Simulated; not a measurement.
# TiO: relaxation and properties, part 2 of 4

The task, for TiO: find the equilibrium cell and see whether it has a gap, which orbitals make up the states near it and how charge is shared.

DFT PBE, scalar-relativistic, plane waves, PAW.

### 3 Rough relaxation on the coarse mesh

input.yaml

```yaml
crystal:
  lattice:
    - [4.67, -2.071, 0.0]
    - [4.67, 2.071, 0.0]
    - [-1.7635559969, 0.0, 5.5830901162]
  atoms:
    - { symbol: Ti, position: [0.0, 0.0, 0.5] }
    - { symbol: Ti, position: [0.336, 0.336, 0.164] }
    - { symbol: Ti, position: [0.664, 0.664, 0.836] }
    - { symbol: Ti, position: [0.34, 0.34, 0.6666] }
    - { symbol: Ti, position: [0.66, 0.66, 0.3334] }
    - { symbol: O, position: [0.181, 0.181, 0.324] }
    - { symbol: O, position: [0.819, 0.819, 0.676] }
    - { symbol: O, position: [0.165, 0.165, 0.819] }
    - { symbol: O, position: [0.835, 0.835, 0.181] }
    - { symbol: O, position: [0.5, 0.5, 0.0] }
basis:
  ecutwfc: 420
kpoints:
  mp_grid: { grid: [6, 6, 4] }
hamiltonian:
  xc: pbe
scf:
  occupations: { method: gaussian, width: 0.1 }
output:
  forces: true
  stress: true
  eigenvalues: true
relax:
  adjacent_minimum: "off"
  f_tol: 0.05
  max_steps: 80
  cell: { stress_tol: 0.5 }
```

On the command line:

```sh
$ dft run input.yaml --threads 2 --pin off --max-ram 5120MiB --backend cpu --events-out ev --progress --plain --runs-dir out
```

The log of the run:

```text
Warning: RAYON_NUM_THREADS=2 ignored (pool sized by the plan → 2); use --threads N
Engine: dft, x86_64-unknown-linux-gnu
Pseudopotentials: kind: paw
Pseudopotential: Ti, paw, valence charge 12, recommended cutoff 420 eV (normal), Ti.paw
Pseudopotential: O, paw, valence charge 6, recommended cutoff 420 eV (normal), O.paw
Functional definition: PBE
  parameter kappa = 0.804
  parameter beta = 0.06672455060314922
  exchange = pbe_x(kappa = kappa, mu = beta*pi^2/3)
  correlation = pbe_c(beta = beta)
Crystal: 10 atoms, lattice volume = 107.994 Å³
Basis set: ecut = 420 eV, 2097 PW (Γ), exchange–correlation on 72×72×80 points (8 copies of the dense FFT grid, shifted against one another)
Bands: 55, of which v1, the nominal top of the filled ones, is band 45 counted from 1 (44 counted from 0)
Symmetry: 4 space group operations
Space group: C2/m (ITA 12), of the structure as read, at distance tolerance 4.8e-5 Å
k-points: 47 of 144
Non-local potential: Ti, projectors of the file, l = 0: 3, l = 1: 2, l = 2: 3, l = 3: 1
Non-local potential: O, projectors of the file, l = 0: 2, l = 1: 2, l = 2: 1
PAW form: soft (Blöchl's): semilocal exchange-correlation on the pseudo side does not see the compensation charge
PAW one-centre angular grid: Ti, 590 points (default); XC on 64 Gauss nodes
PAW one-centre angular grid: O, 110 points (default); XC on 64 Gauss nodes
Initial density: superposition of atomic densities (neutral atoms: chi_scale 0, normalization atom), corrected by the library's trained network
Initial wavefunctions: pseudopotential atomic-orbital guess
Functional: x = pbe(κ = 0.804, μ = 0.2195149727645171), c = pbe(β = 0.06672455060314922)
SCF iter   1: F=—  HF=-15347.853264 eV  |F-HF|=—  |Δ(HF+E_count)|=         —  Δρ=1.24e-2  dr2=3.00e-1  ethr=1.77e-3  ⟨swp⟩=4.6  Hψ=9699  notcnv=0
preconditioner: auto → LDOS  [metal: Δε(μ)=0.018 eV  Ē_g=9.458 eV  σ=0.100 eV  W_gap=0.10  n_scr=36 (ndim 8)  ℏωp=25.3 eV  f_vac=0.021  D(μ)=5.32/eV (n_scr^D=44)  β→1.0]
SCF iter   2: F=—  HF=-15347.839146 eV  |F-HF|=—  |Δ(HF+E_count)|=   1.41e-2  Δρ=7.39e-3  dr2=9.93e-2  ethr=3.33e-4  ⟨swp⟩=2.1  Hψ=3700  notcnv=0  defer=144
SCF iter   3: F=—  HF=-15347.829255 eV  |F-HF|=—  |Δ(HF+E_count)|=   9.89e-3  Δρ=1.37e-3  dr2=3.66e-3  ethr=1.10e-4  ⟨swp⟩=2.0  Hψ=3115  notcnv=0  defer=144
SCF iter   4: F=—  HF=-15347.828885 eV  |F-HF|=—  |Δ(HF+E_count)|=   3.69e-4  Δρ=2.83e-4  dr2=1.01e-4  ethr=4.06e-6  ⟨swp⟩=2.0  Hψ=3251  notcnv=0  defer=144
SCF iter   5: F=—  HF=-15347.828880 eV  |F-HF|=—  |Δ(HF+E_count)|=   5.27e-6  Δρ=5.79e-5  dr2=2.56e-6  ethr=1.13e-7  ⟨swp⟩=2.2  Hψ=3542  notcnv=0  defer=144
SCF iter   6: F=—  HF=-15347.828887 eV  |F-HF|=—  |Δ(HF+E_count)|=   6.30e-6  Δρ=1.83e-5  dr2=3.19e-7  ethr=2.85e-9  ⟨swp⟩=2.0  Hψ=4465  notcnv=0  defer=56
SCF iter   7: F=-15347.828887 eV  HF=-15347.828887 eV  |F-HF|=4.22e-9  |Δ(HF+E_count)|=   2.70e-8  Δρ=3.43e-6  dr2=1.11e-8  ethr=1.11e-10  ⟨swp⟩=12.6  Hψ=10170  notcnv=0
SCF 1 converged in 7 iterations: F = -15347.828887 eV  dr2 = 1.11e-8
relax step   1: F+E_penalty+E_count = -15347.82888655 eV  Δ(F+E_penalty+E_count) = +0.000e0 eV  max|allowed force component| = 1.780e0 eV/Å  Δτ_max = 0.0000 Å  P = +2.296 GPa  Ω = 107.994 Å³  (7 SCF iters, dr2 threshold 1.00e-7 eV, accepted)
Crystal: 10 atoms, lattice volume = 107.761 Å³
Basis set: ecut = 420 eV, 2093 PW (Γ), exchange–correlation on 72×72×80 points (8 copies of the dense FFT grid, shifted against one another)
Initial density: handed on by an earlier stage of this run
Initial wavefunctions: those handed on with the density
iter 1 solved again at ethr=2.24e-4 eV; its pass at ethr=3.10e-3 eV (dr2=2.02e-1 eV) is discarded
SCF iter   1: F=—  HF=-15348.180351 eV  |F-HF|=—  |Δ(HF+E_count)|=         —  Δρ=1.07e-2  dr2=2.00e-1  ethr=2.24e-4  ⟨swp⟩=1.1  Hψ=12967  notcnv=0
preconditioner: auto → LDOS  [metal: Δε(μ)=0.008 eV  Ē_g=9.432 eV  σ=0.100 eV  W_gap=0.05  n_scr=36 (ndim 8)  ℏωp=25.3 eV  f_vac=0.022  D(μ)=4.86/eV (n_scr^D=40)  β→1.0]
SCF iter   2: F=—  HF=-15348.166291 eV  |F-HF|=—  |Δ(HF+E_count)|=   1.41e-2  Δρ=7.23e-3  dr2=1.18e-1  ethr=2.22e-4  ⟨swp⟩=2.1  Hψ=4568  notcnv=0
SCF iter   3: F=—  HF=-15348.150268 eV  |F-HF|=—  |Δ(HF+E_count)|=   1.60e-2  Δρ=1.31e-3  dr2=2.84e-3  ethr=1.31e-4  ⟨swp⟩=2.0  Hψ=3410  notcnv=0  defer=34
SCF iter   4: F=—  HF=-15348.149942 eV  |F-HF|=—  |Δ(HF+E_count)|=   3.27e-4  Δρ=2.91e-4  dr2=8.86e-5  ethr=3.15e-6  ⟨swp⟩=2.0  Hψ=4000  notcnv=0  defer=34
SCF iter   5: F=—  HF=-15348.149973 eV  |F-HF|=—  |Δ(HF+E_count)|=   3.11e-5  Δρ=6.96e-5  dr2=4.43e-6  ethr=9.84e-8  ⟨swp⟩=2.0  Hψ=4219  notcnv=0  defer=34
SCF iter   6: F=-15348.149973 eV  HF=-15348.149973 eV  |F-HF|=1.27e-9  |Δ(HF+E_count)|=   4.82e-7  Δρ=1.83e-5  dr2=2.14e-7  ethr=1.11e-9  ⟨swp⟩=11.7  Hψ=11828  notcnv=0
SCF 2 converged in 6 iterations: F = -15348.149973 eV  dr2 = 2.14e-7
relax step   2: F+E_penalty+E_count = -15348.14997307 eV  Δ(F+E_penalty+E_count) = -3.211e-1 eV  max|allowed force component| = 1.094e0 eV/Å  Δτ_max = 0.0726 Å  P = +1.525 GPa  Ω = 107.761 Å³  energy of the carried Pulay correction = +8.198e-4 eV  (6 SCF iters, dr2 threshold 1.00e-6 eV, accepted)
Crystal: 10 atoms, lattice volume = 107.951 Å³
Basis set: ecut = 420 eV, 2095 PW (Γ), exchange–correlation on 72×72×80 points (8 copies of the dense FFT grid, shifted against one another)
iter 1 solved again at ethr=2.71e-4 eV; its pass at ethr=3.10e-3 eV (dr2=2.44e-1 eV) is discarded
SCF iter   1: F=—  HF=-15348.338490 eV  |F-HF|=—  |Δ(HF+E_count)|=         —  Δρ=1.45e-2  dr2=2.42e-1  ethr=2.71e-4  ⟨swp⟩=1.2  Hψ=13544  notcnv=0
preconditioner: auto → LDOS  [metal: Δε(μ)=0.029 eV  Ē_g=9.411 eV  σ=0.100 eV  W_gap=0.16  n_scr=36 (ndim 8)  ℏωp=25.3 eV  f_vac=0.023  D(μ)=2.79/eV (n_scr^D=20)  β→1.0]
SCF iter   2: F=—  HF=-15348.354779 eV  |F-HF|=—  |Δ(HF+E_count)|=   1.63e-2  Δρ=1.39e-2  dr2=4.07e-1  ethr=2.69e-4  ⟨swp⟩=3.0  Hψ=5285  notcnv=0  defer=6
SCF iter   3: F=—  HF=-15348.303789 eV  |F-HF|=—  |Δ(HF+E_count)|=   5.10e-2  Δρ=3.13e-3  dr2=1.51e-2  ethr=2.69e-4  ⟨swp⟩=2.1  Hψ=4101  notcnv=0  defer=128
SCF iter   4: F=—  HF=-15348.302708 eV  |F-HF|=—  |Δ(HF+E_count)|=   1.08e-3  Δρ=7.63e-4  dr2=7.57e-4  ethr=1.68e-5  ⟨swp⟩=2.0  Hψ=3155  notcnv=0  defer=131
SCF iter   5: F=—  HF=-15348.302428 eV  |F-HF|=—  |Δ(HF+E_count)|=   2.80e-4  Δρ=1.39e-4  dr2=1.08e-5  ethr=8.42e-7  ⟨swp⟩=2.1  Hψ=3878  notcnv=0  defer=130
SCF iter   6: F=—  HF=-15348.302432 eV  |F-HF|=—  |Δ(HF+E_count)|=   3.16e-6  Δρ=4.02e-5  dr2=1.30e-6  ethr=1.11e-9  ⟨swp⟩=12.7  Hψ=12909  notcnv=0
SCF iter   7: F=-15348.302432 eV  HF=-15348.302432 eV  |F-HF|=3.15e-8  |Δ(HF+E_count)|=   6.17e-7  Δρ=1.06e-5  dr2=9.82e-8  ethr=1.11e-9  ⟨swp⟩=5.2  Hψ=9210  notcnv=0
SCF 3 converged in 7 iterations: F = -15348.302432 eV  dr2 = 9.82e-8
relax step   3: F+E_penalty+E_count = -15348.30243211 eV  Δ(F+E_penalty+E_count) = -1.525e-1 eV  max|allowed force component| = 3.106e-1 eV/Å  Δτ_max = 0.1198 Å  P = +1.024 GPa  Ω = 107.951 Å³  energy of the carried Pulay correction = +1.522e-4 eV  (7 SCF iters, dr2 threshold 1.00e-6 eV, accepted)
[... 11 lines left out ...]
relax step   4: F+E_penalty+E_count = -15348.29752758 eV  Δ(F+E_penalty+E_count) = +4.905e-3 eV  max|allowed force component| = 2.186e-1 eV/Å  Δτ_max = 0.0407 Å  P = -1.294 GPa  Ω = 109.161 Å³  energy of the carried Pulay correction = -4.066e-3 eV  (6 SCF iters, dr2 threshold 1.00e-6 eV, rejected (line search))
[... 12 lines left out ...]
relax step   5: F+E_penalty+E_count = -15348.33090048 eV  Δ(F+E_penalty+E_count) = -2.847e-2 eV  max|allowed force component| = 5.820e-2 eV/Å  Δτ_max = 0.0274 Å  P = -0.020 GPa  Ω = 108.390 Å³  energy of the carried Pulay correction = -1.382e-3 eV  (8 SCF iters, accepted)
[... 10 lines left out ...]
relax step   6: F+E_penalty+E_count = -15348.33179810 eV  Δ(F+E_penalty+E_count) = -8.976e-4 eV  max|allowed force component| = 2.549e-2 eV/Å  Δτ_max = 0.0109 Å  P = +0.140 GPa  Ω = 108.375 Å³  energy of the carried Pulay correction = -1.331e-3 eV  (6 SCF iters, dr2 threshold 2.12e-7 eV, accepted)
Initial wavefunctions: pseudopotential atomic-orbital guess (no wavefunctions were taken with the density)
iter 1 solved again at ethr=2.05e-7 eV; its pass at ethr=3.10e-3 eV (dr2=1.85e-4 eV) is discarded
SCF iter   1: F=—  HF=-15348.333368 eV  |F-HF|=—  |Δ(HF+E_count)|=         —  Δρ=5.44e-5  dr2=3.53e-7  ethr=2.05e-7  ⟨swp⟩=4.7  Hψ=16568  notcnv=0
preconditioner: auto → LDOS  [metal: Δε(μ)=0.011 eV  Ē_g=9.422 eV  σ=0.100 eV  W_gap=0.06  n_scr=36 (ndim 8)  ℏωp=25.2 eV  f_vac=0.024  D(μ)=3.14/eV (n_scr^D=24)  β→1.0]
SCF iter   2: F=—  HF=-15348.333221 eV  |F-HF|=—  |Δ(HF+E_count)|=   1.48e-4  Δρ=2.03e-5  dr2=3.49e-7  ethr=3.93e-10  ⟨swp⟩=3.0  Hψ=5388  notcnv=0
SCF iter   3: F=—  HF=-15348.333221 eV  |F-HF|=—  |Δ(HF+E_count)|=   8.35e-8  Δρ=7.05e-6  dr2=4.60e-8  ethr=3.88e-10  ⟨swp⟩=2.0  Hψ=3756  notcnv=0
SCF iter   4: F=-15348.333221 eV  HF=-15348.333221 eV  |F-HF|=3.63e-9  |Δ(HF+E_count)|=   1.14e-8  Δρ=2.11e-6  dr2=5.01e-9  ethr=1.11e-11  ⟨swp⟩=6.8  Hψ=10245  notcnv=0
SCF 7 converged in 4 iterations: F = -15348.333221 eV  dr2 = 5.01e-9
relax step   7: F+E_penalty+E_count = -15348.33322057 eV  Δ(F+E_penalty+E_count) = -1.422e-3 eV  max|allowed force component| = 2.549e-2 eV/Å  Δτ_max = 0.0000 Å  P = +0.164 GPa  Ω = 108.375 Å³  stress off target by 2.45e-1 GPa  SCF on the basis re-selected at this cell (its energy is not comparable with the rows above)  (4 SCF iters)
basis re-selected at this cell: Δ(F+E_penalty+E_count) = -1.422e-3 eV, ΔP = +0.023 GPa vs the last step (what re-selecting the basis moved, of the pressure what is left beyond the Pulay correction that the steps carried, after the strain that the cell walked since its last selection, with what the two solves' SCF thresholds leave and, on support functions, any second-order correction that the steps lacked; it is no measure of the basis error at this ecutwfc). This SCF's stress stands 2.45e-1 GPa from its target on what of the cell is left free (relax.cell.stress_tol is 5.00e-1 GPa) and its largest allowed force component is 2.55e-2 eV/Å (relax.f_tol is 5.00e-2 eV/Å): within both
SCF converged after 4 iterations
Free energy (F): -15348.333221 eV
Harris-Foulkes:  -15348.333221 eV  (|F-HF|=3.63e-9)
Internal energy: -15348.317504 eV  (E = F + TS)
E sigma→0 (E₀):  -15348.325362 eV
Entropy (-TS):   -0.015717 eV (-1.572 meV/atom)
Fermi energy:    14.592059 eV
--- Per-component energies (eV) ---
  E_band       = -685.751102
  E_kinetic    = 2251.381278
  E_local      = -5414.977325  (includes V_loc(G=0)·N_el)
  E_nonlocal   = 277.211213
  E_hartree    = 2160.752588
  E_xc         = -862.337177
  E_vxc        = -1089.133073  (∫ρ·V_xc dr)
  E_paw        = -6028.176984  (= ΣΔE_a)
  E_vpaw       = -1031.750142  (= ΣTr[D̂ρ^β])
  E_aug_tail   = 0.012776  (compensation charges beyond the density's cutoff)
  E_ewald      = -7732.183873
  E_smearing   = -0.015717  (= −TS)
  E_closure    = 0.000000  (closes the sum)
  Σ components = -15348.333221   (vs F -15348.333221, Δ=0.00e0)
--- Forces (eV/Å), atoms counted from 1 ---
  atom   1  Ti     0.00000000     0.00000000     0.00000000
  atom   2  Ti    -0.00076006     0.00000000     0.00208110
  atom   3  Ti     0.00076006     0.00000000    -0.00208110
  atom   4  Ti    -0.00597310     0.00000000    -0.00684337
  atom   5  Ti     0.00597310     0.00000000     0.00684337
  atom   6  O     -0.01121377     0.00000000    -0.02549418
  atom   7  O      0.01121377    -0.00000000     0.02549418
  atom   8  O      0.01593323     0.00000000    -0.01176860
  atom   9  O     -0.01593323     0.00000000     0.01176860
  atom  10  O     -0.00000000     0.00000000    -0.00000000
  max |Σ_I F_I| component: 3.47e-18 eV/Å
--- Stress (GPa, compression-positive) ---
        0.123429       0.000000       0.063782
        0.000000       0.156103      -0.000000
        0.063782      -0.000000       0.211759
  P = ⅓ Tr σ = 0.1638 GPa (1.638 kbar)
--- Band table (eV; the first three rows and the last of 47) ---
  k-point 0: bands = ["-43.1637", "-43.1046", "-43.0322", "-43.0286", "-42.4746", "-19.8773", "-19.6820", "-19.6386", "-19.5392", "-19.5024", "-19.4987", "-19.4691", "-19.4062", "-19.3576", "-19.2143", "-19.1471", "-18.9591", "-18.9531", "-18.8745", "-18.3386", "-6.6149", "-5.8425", "-5.7614", "-5.6429", "-5.1941", "7.0532", "7.2606", "7.3172", "7.4262", "7.4532", "7.7766", "8.1241", "8.6106", "8.6376", "8.8337", "8.9668", "9.3277", "9.7746", "9.9515", "10.0619", "11.6461", "12.5717", "13.8665", "14.1220", "14.1266", "14.5005", "14.9923", "15.3410", "15.3581", "15.4910", "15.8079", "16.0862", "16.2655", "16.3080", "16.4805"]
  k-point 1: bands = ["-43.1556", "-43.1117", "-43.0362", "-43.0258", "-42.4745", "-19.8281", "-19.6574", "-19.6297", "-19.5574", "-19.5393", "-19.4722", "-19.4673", "-19.3961", "-19.3753", "-19.2075", "-19.1646", "-18.9842", "-18.9777", "-18.8704", "-18.3390", "-6.5017", "-5.9064", "-5.7481", "-5.6670", "-5.2389", "7.2279", "7.3430", "7.4128", "7.4703", "7.6580", "7.8472", "8.1468", "8.3174", "8.6217", "8.8101", "9.1031", "9.1065", "9.5853", "9.7004", "9.8123", "11.8951", "12.8945", "13.8609", "14.1370", "14.1563", "14.6544", "15.1080", "15.1243", "15.1861", "15.4398", "15.9168", "15.9536", "16.2568", "16.2687", "16.4774"]
  k-point 2: bands = ["-43.1415", "-43.1250", "-43.0377", "-43.0252", "-42.4744", "-19.7358", "-19.6978", "-19.6163", "-19.5641", "-19.5069", "-19.4791", "-19.4655", "-19.4623", "-19.3358", "-19.1998", "-19.1942", "-19.0100", "-19.0001", "-18.8675", "-18.3393", "-6.3218", "-6.0467", "-5.7483", "-5.6671", "-5.2842", "7.4154", "7.4438", "7.5256", "7.6902", "7.6987", "8.1091", "8.1167", "8.1676", "8.3346", "8.7969", "8.9033", "9.1895", "9.3750", "9.4914", "9.5868", "12.0378", "13.2476", "13.9946", "14.1178", "14.1881", "14.6013", "14.9353", "15.0256", "15.3561", "15.5895", "15.7760", "15.8725", "16.0244", "16.3706", "16.4406"]
  k-point 46: bands = ["-43.1329", "-43.1026", "-43.0564", "-43.0363", "-42.4762", "-19.7412", "-19.6319", "-19.6277", "-19.6212", "-19.5808", "-19.4615", "-19.4306", "-19.4240", "-19.2710", "-19.2609", "-19.0917", "-19.0861", "-18.9708", "-18.9412", "-18.3385", "-6.0677", "-6.0445", "-5.9393", "-5.6651", "-5.3226", "6.8607", "7.1253", "7.6341", "7.6438", "7.6666", "7.8714", "8.4022", "8.4432", "8.7832", "9.0780", "9.1147", "9.3007", "9.5148", "9.5266", "9.5484", "11.8551", "13.0587", "13.0923", "13.5499", "13.7992", "14.3433", "14.4134", "15.3390", "15.3399", "16.1735", "16.2835", "16.3808", "16.4378", "16.5254", "16.5827"]
--- Relaxed structure (6 steps of the walk, 5 accepted, 1 SCFs on fresh bases) ---
  F+E_penalty+E_count = -15348.33322057 eV   max|allowed force component| = 2.549e-2 eV/Å   (the final SCF, on the basis selected at the relaxed cell)
  cell:  # Å, volume = 108.3749 Å³
    - [4.662632899709883, -2.080651062113172, 0.004850879680915842]
    - [4.662632899709883, 2.080651062113172, 0.004850879680915842]
    - [-1.754974585273063, 1.4748300812409732e-19, 5.5837543206204305]
  atoms:
    - { symbol: Ti, position: [0.0, 0.0, 0.5] }
    - { symbol: Ti, position: [0.33832925065892394, 0.33832925065892394, 0.17442072339120537] }
    - { symbol: Ti, position: [0.6616707493410762, 0.6616707493410762, 0.8255792766087947] }
    - { symbol: Ti, position: [0.351833865886739, 0.351833865886739, 0.6753795458196078] }
    - { symbol: Ti, position: [0.6481661341132613, 0.6481661341132613, 0.32462045418039226] }
    - { symbol: O, position: [0.17220920354921035, 0.17220920354921035, 0.34584845818243953] }
    - { symbol: O, position: [0.8277907964507897, 0.8277907964507897, 0.6541515418175606] }
    - { symbol: O, position: [0.17302212555026286, 0.17302212555026286, 0.8318740307726219] }
    - { symbol: O, position: [0.8269778744497371, 0.8269778744497371, 0.16812596922737802] }
    - { symbol: O, position: [0.5, 0.5, -1.0842021724855044e-19] }
```

Run time: 49 s. Hardware: 2 threads of Intel Xeon Platinum 8488C (Sapphire Rapids), shared host; peak memory 0.61 GiB.

The steps of the relaxation:

```csv
step,E - E(step 1) (eV/cell),largest force component (eV/Å),pressure (GPa),volume (Å³)
1,0.0000,1.7802,2.30,107.99
2,-0.3211,1.0939,1.52,107.76
3,-0.4735,0.3106,1.02,107.95
4,-0.4686,0.2186,-1.29,109.16
5,-0.5020,0.0582,-0.02,108.39
6,-0.5029,0.0255,0.14,108.37
7,-0.5043,0.0255,0.16,108.37
```

Step 1 is the start. Step 7 repeats the geometry before it on a plane-wave basis chosen anew for that cell, so its energy need not be comparable with the rows above. Step 4 was tried and not accepted.

Lengths and angles in the start's conventional setting:

|  | before | after | change |
| --- | --- | --- | --- |
| a (Å) | 9.340 | 9.325 | -0.2 % |
| b (Å) | 4.142 | 4.161 | +0.5 % |
| c (Å) | 5.855 | 5.853 | 0.0 % |
| β (°) | 107.53 | 107.39 | -0.1 % |
| volume (Å³/atom) | 10.80 | 10.84 | +0.4 % |
| shortest distance (Å) | 1.947 | 1.987 | +2.1 % |
| space group (0.01 Å) | C2/m | C2/m | same |

The run keeps the 4 symmetry operations of the start, so it could not have lowered the symmetry.

(Part 2 of 4 ends here.)
